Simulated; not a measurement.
# Re: a listed cell, distorted in several ways

A set of self-consistent runs on Re under swapped elements, distortions that keep the symmetry, to map its energy surface near the listed cell.

Program: an electronic-structure code. Level of theory: DFT PBEsol, scalar-relativistic, plane waves, PAW. These are calculated values, not measurements.

## (1) The structure to begin with

Symmetry: R-3m, No. 166, trigonal system. The conventional cell has a = 2.768 Å, b = 2.768 Å, c = 20.096 Å, α = 90.00°, β = 90.00°, γ = 120.00°. Around Re (site symmetry -3m) lie 12 Re at 2.75 to 2.77 Å. Around Re (site symmetry 3m) lie 12 Re at 2.74 to 2.77 Å.

As a file:

```
Re
1.0
     1.38392    0.79901    6.69861
    -1.38392    0.79901    6.69861
     0.00000   -1.59802    6.69861
Re
3
Direct
  0.00000 0.00000 0.00000
  0.22217 0.22217 0.22217
  0.77783 0.77783 0.77783
```

The structure comes from the Materials Project (structure only).

## (2) A change within the space group

What differs from the listed cell: strain xx, yy, zz, yz, xz, xy = +5.8, +5.8, -0.2, +0.0, +0.0, +0.0 %; atoms moved by 0.15 Å root mean square, at most 0.18 Å.

The input, input.yaml:

```yaml
crystal:
  lattice:
    - [1.4648272999, 0.8457184359, 6.688292232]
    - [-1.4648272999, 0.8457184359, 6.688292232]
    - [0.0, -1.6914368719, 6.688292232]
  atoms:
    - { symbol: Re, position: [0.0, 0.0, 0.0] }
    - { symbol: Re, position: [0.2313156663, 0.2313156663, 0.2313156663] }
    - { symbol: Re, position: [0.7686843337, 0.7686843337, 0.7686843337] }
basis:
  ecutwfc: 420
kpoints:
  mp_grid: { grid: [18, 18, 18] }
hamiltonian:
  xc: pbesol
scf:
  occupations: { method: gaussian, width: 0.1 }
output:
  forces: true
  stress: true
  eigenvalues: true
```

Command:

```
dft run input.yaml --threads 1 --pin off --max-ram 1331MiB --backend cpu --events-out ev --progress --plain --runs-dir out
```

The program printed (excerpt; [...] marks lines left out):

```text
Warning: RAYON_NUM_THREADS=1 ignored (pool sized by the plan → 1); use --threads N
[...]
Pseudopotentials: kind: paw
Pseudopotential: Re, paw, valence charge 15, recommended cutoff 420 eV (normal), Re.paw
Functional definition: PBEsol
[...]
Crystal: 3 atoms, lattice volume = 49.714 Å³
Basis set: ecut = 420 eV, 977 PW (Γ), FFT grids on a1−a3, a2−a3, a3, exchange–correlation on 40×40×96 points (8 copies of the dense FFT grid, shifted against one another)
Bands: 27, of which v1, the nominal top of the filled ones, is band 23 counted from 1 (22 counted from 0)
Symmetry: 12 space group operations
Space group: R-3m (ITA 166), of the structure as read, at distance tolerance 3.7e-5 Å
k-points: 580 of 5832
[...]
SCF iter   1: F=—  HF=-32210.435230 eV  |F-HF|=—  |Δ(HF+E_count)|=         —  Δρ=7.07e-3  dr2=3.05e-2  ethr=1.77e-3  ⟨swp⟩=4.9  Hψ=56736  notcnv=0
[...]
SCF iter   6: F=-32210.435372 eV  HF=-32210.435372 eV  |F-HF|=1.01e-8  |Δ(HF+E_count)|=   7.34e-9  Δρ=4.42e-6  dr2=1.66e-8  ethr=2.22e-10  ⟨swp⟩=4.9  Hψ=53693  notcnv=0
[...]
SCF converged after 6 iterations
Free energy (F): -32210.435372 eV
[...]
E sigma→0 (E₀):  -32210.429224 eV
Entropy (-TS):   -0.012296 eV (-4.099 meV/atom)
Fermi energy:    20.874581 eV
[...]
--- Forces (eV/Å), atoms counted from 1 ---
  atom   1  Re    -0.00000000     0.00000000    -0.00000000
  atom   2  Re     0.00000000     0.00000000    -2.26703945
  atom   3  Re     0.00000000    -0.00000000     2.26703945
[...]
--- Stress (GPa, compression-positive) ---
      -35.108688       0.000000       0.000000
        0.000000     -35.108688      -0.000000
        0.000000      -0.000000     -13.467961
  P = ⅓ Tr σ = -27.8951 GPa (-278.951 kbar)
--- Band table (eV; the first three rows and the last of 580) ---
[...]
```

Wall time 53 s (1 thread of an x86-64 CPU, shared host); peak memory 0.77 GiB.

## (3) One element swapped, cell strained: Re → Mn, first probe

The change: Mn takes all sites of Re, and lengths are scaled by 0.952 as a first guess of the size; strain xx, yy, zz, yz, xz, xy = +5.8, +5.8, -3.2, +0.0, +0.0, +0.0 %; atoms moved by 0.03 Å root mean square, at most 0.04 Å.

The input, input.yaml:

```yaml
crystal:
  lattice:
    - [1.3938873441, 0.8047612334, 6.1727094172]
    - [-1.3938873441, 0.8047612334, 6.1727094172]
    - [0.0, -1.6095224667, 6.1727094172]
  atoms:
    - { symbol: Mn, position: [0.0, 0.0, 0.0], spin: 4.0 }
    - { symbol: Mn, position: [0.2203455227, 0.2203455227, 0.2203455227], spin: 4.0 }
    - { symbol: Mn, position: [0.7796544773, 0.7796544773, 0.7796544773], spin: 4.0 }
basis:
  ecutwfc: 420
kpoints:
  mp_grid: { grid: [9, 9, 9] }
hamiltonian:
  xc: pbesol
scf:
  occupations: { method: gaussian, width: 0.1 }
  lower_state_search: "off"
output:
  forces: true
  stress: true
  eigenvalues: true
  populations: true
magnetization:
  spin_polarized: true
```

Command:

```
dft run input.yaml --threads 1 --pin off --max-ram 1331MiB --backend cpu --events-out ev --progress --plain --runs-dir out
```

The program printed:

```text
Warning: RAYON_NUM_THREADS=1 ignored (pool sized by the plan → 1); use --threads N
basis.fft_grid_basis auto: the FFT boxes are laid along the combinations [[1, 0, -1], [0, 1, -1], [0, 0, 1]] of the cell's own vectors, 2.788, 2.788 and 6.379 Å long. The dense box has 20×20×45 points. Along the cell's own vectors, as sized, it would have 45×45×45, 5.06 times as many. Of the 12 symmetry operations that the crystal satisfies within crystal.symmetry.tolerance (time reversal apart; of a slab, those that keep its plane) the dense box along the cell's own vectors carries 12, and the one as laid loses 8 of those. basis.fft_grid_basis: typed keeps the cell's own vectors: state it where this run's energies or levels are differenced outside the engine with another run's, or held beside a run that keeps those vectors.
Engine: dft, x86_64-unknown-linux-gnu
[... 1 set-up line as earlier in the session ...]
Pseudopotential: Mn, paw, valence charge 15, recommended cutoff 420 eV (normal), Mn.paw
[... 1 set-up line as earlier in the session ...]
  exchange = pbesol_x
  correlation = pbesol_c
Crystal: 3 atoms, lattice volume = 41.545 Å³
Basis set: ecut = 420 eV, 825 PW (Γ), FFT grids on a1−a3, a2−a3, a3, exchange–correlation on 40×40×90 points (8 copies of the dense FFT grid, shifted against one another)
Bands: 35, of which v1, the nominal top of the filled ones, is band 23 counted from 1 (22 counted from 0)
[... 1 set-up line as earlier in the session ...]
Space group: R-3m (ITA 166), of the structure as read, at distance tolerance 3.5e-5 Å
Magnetic group: BNS 166.97 (UNI 1327), of the structure as read, at distance tolerance 3.5e-5 Å
k-points: 85 of 729
Non-local potential: Mn, projectors of the file, l = 0: 3, l = 1: 2, l = 2: 3, l = 3: 1
PAW form: soft (Blöchl's): semilocal exchange-correlation on the pseudo side does not see the compensation charge
PAW frozen core: Mn, regenerated for the run's functional, and the local potential with it (the file was generated under x = pbe(κ = 0.804, μ = 0.2195149727645171), c = pbe(β = 0.06672455060314922))
PAW one-centre angular grid: Mn, 590 points (default); XC on 64 Gauss nodes
Initial density: superposition of atomic densities (chi_scale 0.1, normalization cell)
Starting moments: Σ|m| = 12 μB on 3 of 3 sites
Initial wavefunctions: pseudopotential atomic-orbital guess
Functional: x = pbesol(κ = 0.804, μ = 0.12345679012345678), c = pbesol(β = 0.046)
iter 1 solved again at ethr=7.79e-4 eV; its pass at ethr=3.10e-3 eV (dr2=3.51e-1 eV) is discarded
SCF iter   1: F=—  HF=-11603.759084 eV  |F-HF|=—  |Δ(HF+E_count)|=         —  Δρ=4.85e-2 (↑4.85e-2 ↓3.48e-2)  dr2=3.51e-1  dr2_m=6.20e-1  M=10.198 μB ∫|m|=10.222 μB  β_m=0.30  ethr=7.79e-4  ⟨swp⟩=1.3  Hψ=26802  notcnv=0
Mixer restart at iter 1: flushing history
preconditioner: auto → Kerker (q_TF=auto, 2.765 Å⁻¹)  [metal: Δε(μ)=0.004 eV  Ē_g=8.062 eV  σ=0.100 eV  W_gap=0.02  n_scr=16 (ndim 8)  ℏωp=26.4 eV  f_vac=0.000  D(μ)=3.40/eV (n_scr^D=42)]
spin=Collinear: Kerker preconditioning applied to the charge; magnetization (m = ρ↑ − ρ↓) channel mixes plain (no charge-response kernel on spin).
spin-set hold released at iteration 1 (the charge has settled, or the pull on large starting moments outlasts its swing): the magnetisation degrees of freedom join the quasi-Newton model from the next iteration; the mixer history was flushed
SCF iter   2: F=—  HF=-11603.829620 eV  |F-HF|=—  |Δ(HF+E_count)|=   7.05e-2  Δρ=3.63e-2 (↑3.63e-2 ↓2.92e-2)  dr2=1.08e-1  dr2_m=3.85e-1  M=10.027 μB ∫|m|=10.059 μB  β_m=0.65  ethr=7.79e-4  ⟨swp⟩=2.0  Hψ=8006  notcnv=0
SCF iter   3: F=—  HF=-11604.083196 eV  |F-HF|=—  |Δ(HF+E_count)|=   2.54e-1  Δρ=5.22e-2 (↑5.22e-2 ↓3.04e-2)  dr2=3.30e0  dr2_m=2.10e-1  M=9.575 μB ∫|m|=9.625 μB  β_m=0.37  ethr=2.41e-4  ⟨swp⟩=3.3  Hψ=12092  notcnv=0  defer=12  recentre
SCF iter   4: F=—  HF=-11603.978864 eV  |F-HF|=—  |Δ(HF+E_count)|=   1.04e-1  Δρ=2.45e-2 (↑2.45e-2 ↓1.53e-2)  dr2=1.51e-1  dr2_m=1.29e-1  M=9.465 μB ∫|m|=9.517 μB  β_m=0.46  ethr=2.41e-4  ⟨swp⟩=2.6  Hψ=11439  notcnv=0  defer=336
SCF iter   5: F=—  HF=-11604.019328 eV  |F-HF|=—  |Δ(HF+E_count)|=   4.05e-2  Δρ=6.58e-3 (↑4.73e-3 ↓6.58e-3)  dr2=2.79e-2  dr2_m=9.94e-3  M=8.802 μB ∫|m|=8.877 μB  β_m=0.73  ethr=2.41e-4  ⟨swp⟩=2.3  Hψ=9911  notcnv=0  defer=499
SCF iter   6: F=—  HF=-11604.032807 eV  |F-HF|=—  |Δ(HF+E_count)|=   1.35e-2  Δρ=1.04e-2 (↑1.04e-2 ↓4.53e-3)  dr2=3.49e-2  dr2_m=1.42e-2  M=7.999 μB ∫|m|=8.071 μB  β_m=0.86  ethr=6.21e-5  ⟨swp⟩=2.2  Hψ=8634  notcnv=0  defer=564
SCF iter   7: F=—  HF=-11604.043999 eV  |F-HF|=—  |Δ(HF+E_count)|=   1.12e-2  Δρ=1.10e-2 (↑1.10e-2 ↓6.02e-3)  dr2=1.06e-2  dr2_m=2.61e-2  M=7.425 μB ∫|m|=7.495 μB  β_m=0.49  ethr=6.21e-5  ⟨swp⟩=2.8  Hψ=9225  notcnv=0  defer=568
SCF iter   8: F=—  HF=-11604.069946 eV  |F-HF|=—  |Δ(HF+E_count)|=   2.59e-2  Δρ=1.32e-2 (↑1.32e-2 ↓9.34e-3)  dr2=8.35e-2  dr2_m=3.67e-2  M=6.674 μB ∫|m|=6.751 μB  β_m=0.12  ethr=2.36e-5  ⟨swp⟩=2.1  Hψ=11072  notcnv=0  defer=573  recentre
[... 24 lines left out ...]
SCF iter  33: F=—  HF=-11604.017387 eV  |F-HF|=—  |Δ(HF+E_count)|=   5.10e-3  Δρ=6.68e-3 (↑6.68e-3 ↓6.35e-3)  dr2=1.88e-3  dr2_m=1.55e-2  M=8.876 μB ∫|m|=8.938 μB  β_m=0.44  ethr=1.03e-6  ⟨swp⟩=2.5  Hψ=9483  notcnv=0  defer=502
SCF iter  34: F=—  HF=-11604.027379 eV  |F-HF|=—  |Δ(HF+E_count)|=   9.99e-3  Δρ=3.22e-3 (↑3.22e-3 ↓3.04e-3)  dr2=6.41e-4  dr2_m=3.50e-3  M=8.504 μB ∫|m|=8.565 μB  β_m=0.79  ethr=1.03e-6  ⟨swp⟩=2.5  Hψ=10647  notcnv=0  defer=502
SCF iter  35: F=—  HF=-11604.030294 eV  |F-HF|=—  |Δ(HF+E_count)|=   2.92e-3  Δρ=2.79e-3 (↑2.79e-3 ↓2.67e-3)  dr2=4.96e-4  dr2_m=2.67e-3  M=8.281 μB ∫|m|=8.342 μB  β_m=0.90  ethr=1.03e-6  ⟨swp⟩=2.5  Hψ=9674  notcnv=0  defer=502
SCF iter  36: F=—  HF=-11604.032539 eV  |F-HF|=—  |Δ(HF+E_count)|=   2.24e-3  Δρ=3.33e-3 (↑3.33e-3 ↓3.11e-3)  dr2=6.71e-4  dr2_m=3.73e-3  M=8.093 μB ∫|m|=8.155 μB  β_m=0.95  ethr=1.03e-6  ⟨swp⟩=2.2  Hψ=8521  notcnv=0  defer=523
SCF iter  37: F=—  HF=-11604.032263 eV  |F-HF|=—  |Δ(HF+E_count)|=   2.76e-4  Δρ=3.19e-3 (↑3.19e-3 ↓3.05e-3)  dr2=6.58e-4  dr2_m=3.48e-3  M=8.116 μB ∫|m|=8.177 μB  β_m=0.07  ethr=1.03e-6  ⟨swp⟩=1.0  Hψ=5504  notcnv=0  defer=531
SCF iter  38: F=—  HF=-11604.031536 eV  |F-HF|=—  |Δ(HF+E_count)|=   7.27e-4  Δρ=3.06e-3 (↑3.06e-3 ↓2.90e-3)  dr2=7.06e-4  dr2_m=3.14e-3  M=8.176 μB ∫|m|=8.238 μB  β_m=0.07  ethr=1.03e-6  ⟨swp⟩=1.5  Hψ=5867  notcnv=0  defer=531
SCF iter  39: F=—  HF=-11604.029609 eV  |F-HF|=—  |Δ(HF+E_count)|=   1.93e-3  Δρ=2.85e-3 (↑2.85e-3 ↓2.64e-3)  dr2=7.01e-4  dr2_m=2.68e-3  M=8.342 μB ∫|m|=8.403 μB  β_m=0.13  ethr=1.03e-6  ⟨swp⟩=2.4  Hψ=9212  notcnv=0  defer=531
SCF iter  40: F=—  HF=-11604.022839 eV  |F-HF|=—  |Δ(HF+E_count)|=   6.77e-3  Δρ=5.06e-3 (↑5.06e-3 ↓4.59e-3)  dr2=1.74e-3  dr2_m=8.39e-3  M=8.717 μB ∫|m|=8.778 μB  β_m=0.13  ethr=1.03e-6  ⟨swp⟩=2.5  Hψ=10642  notcnv=0  defer=531  recentre
SCF iter  41: F=—  HF=-11604.021654 eV  |F-HF|=—  |Δ(HF+E_count)|=   1.19e-3  Δρ=5.53e-3 (↑5.53e-3 ↓5.01e-3)  dr2=2.03e-3  dr2_m=1.00e-2  M=8.757 μB ∫|m|=8.818 μB  ethr=1.03e-6  ⟨swp⟩=5.3  Hψ=28802  notcnv=0
Mixer restart at iter 41: flushing history
iteration 41: the SCF's residuals had fallen too slowly under its mixing. It goes on by minimising its free energy, and can end on another state than longer mixing would; under `scf.algorithm: density_mixing` no SCF does so, but by `scf.convergence.dm_fallback`
```

Run time: 97 s. Hardware: 1 thread of an x86-64 CPU, shared host.

The run hit its time limit, so its numbers aren't used.

## (4) A distortion that keeps the symmetry

What differs from the listed cell: strain xx, yy, zz, yz, xz, xy = +5.1, +5.1, +3.6, +0.0, +0.0, +0.0 %; atoms moved by 0.03 Å root mean square, at most 0.04 Å.

The input, input.yaml:

```yaml
crystal:
  lattice:
    - [1.4541572524, 0.8395580811, 6.9380833277]
    - [-1.4541572524, 0.8395580811, 6.9380833277]
    - [0.0, -1.6791161623, 6.9380833277]
  atoms:
    - { symbol: Re, position: [0.0, 0.0, 0.0] }
    - { symbol: Re, position: [0.2203455227, 0.2203455227, 0.2203455227] }
    - { symbol: Re, position: [0.7796544773, 0.7796544773, 0.7796544773] }
basis:
  ecutwfc: 420
kpoints:
  mp_grid: { grid: [18, 18, 18] }
hamiltonian:
  xc: pbesol
scf:
  occupations: { method: gaussian, width: 0.1 }
output:
  forces: true
  stress: true
  eigenvalues: true
```

Command:

```
dft run input.yaml --threads 1 --pin off --max-ram 1331MiB --backend cpu --events-out ev --progress --plain --runs-dir out
```

The program printed (excerpt; [...] marks lines left out):

```text
Warning: RAYON_NUM_THREADS=1 ignored (pool sized by the plan → 1); use --threads N
[...]
[... 3 set-up lines as earlier in the session ...]
[...]
Crystal: 3 atoms, lattice volume = 50.822 Å³
Basis set: ecut = 420 eV, 983 PW (Γ), FFT grids on a1−a3, a2−a3, a3, exchange–correlation on 40×40×96 points (8 copies of the dense FFT grid, shifted against one another)
Bands: 27, of which v1, the nominal top of the filled ones, is band 23 counted from 1 (22 counted from 0)
[... 2 set-up lines as earlier in the session ...]
k-points: 580 of 5832
[...]
SCF iter   1: F=—  HF=-32210.619358 eV  |F-HF|=—  |Δ(HF+E_count)|=         —  Δρ=8.89e-3  dr2=1.05e-1  ethr=1.77e-3  ⟨swp⟩=4.6  Hψ=55775  notcnv=0
[...]
SCF iter   6: F=-32210.616157 eV  HF=-32210.616157 eV  |F-HF|=2.92e-9  |Δ(HF+E_count)|=   2.03e-8  Δρ=4.60e-6  dr2=9.14e-9  ethr=2.22e-10  ⟨swp⟩=5.1  Hψ=55468  notcnv=0
[...]
SCF converged after 6 iterations
Free energy (F): -32210.616157 eV
[...]
E sigma→0 (E₀):  -32210.608586 eV
Entropy (-TS):   -0.015143 eV (-5.048 meV/atom)
Fermi energy:    20.179690 eV
[...]
--- Forces (eV/Å), atoms counted from 1 ---
  atom   1  Re    -0.00000000     0.00000000    -0.00000000
  atom   2  Re     0.00000000    -0.00000000     0.33664411
  atom   3  Re     0.00000000     0.00000000    -0.33664411
[...]
--- Stress (GPa, compression-positive) ---
      -43.005274       0.000000       0.000000
        0.000000     -43.005274      -0.000000
       -0.000000      -0.000000     -39.077453
  P = ⅓ Tr σ = -41.6960 GPa (-416.960 kbar)
--- Band table (eV; the first three rows and the last of 580) ---
[...]
```

It took 53 s on 1 thread of an x86-64 CPU, shared host; peak memory 0.78 GiB.

## (5) Results

| step | case | energy (meV/atom) | pressure (GPa) | largest force (eV/Å) | gap on the mesh (eV) |
| --- | --- | --- | --- | --- | --- |
| 2 | a change within the space group | +0.0 | -27.9 | 2.27 | 0.00 |
| 4 | a distortion that keeps the symmetry | -59.8 | -41.7 | 0.34 | 0.00 |

Energies are counted from step 2, with the smearing taken to zero. A gap of 0.00 means none on the mesh at this level.

In words: Among the distorted cells of the listed formula and level the largest force, 2.27 eV/Å, comes in step 2, shared by 2 atoms. The distorted cells of the listed formula and level show no gap on the mesh. The runs treat Re without spin-orbit coupling.
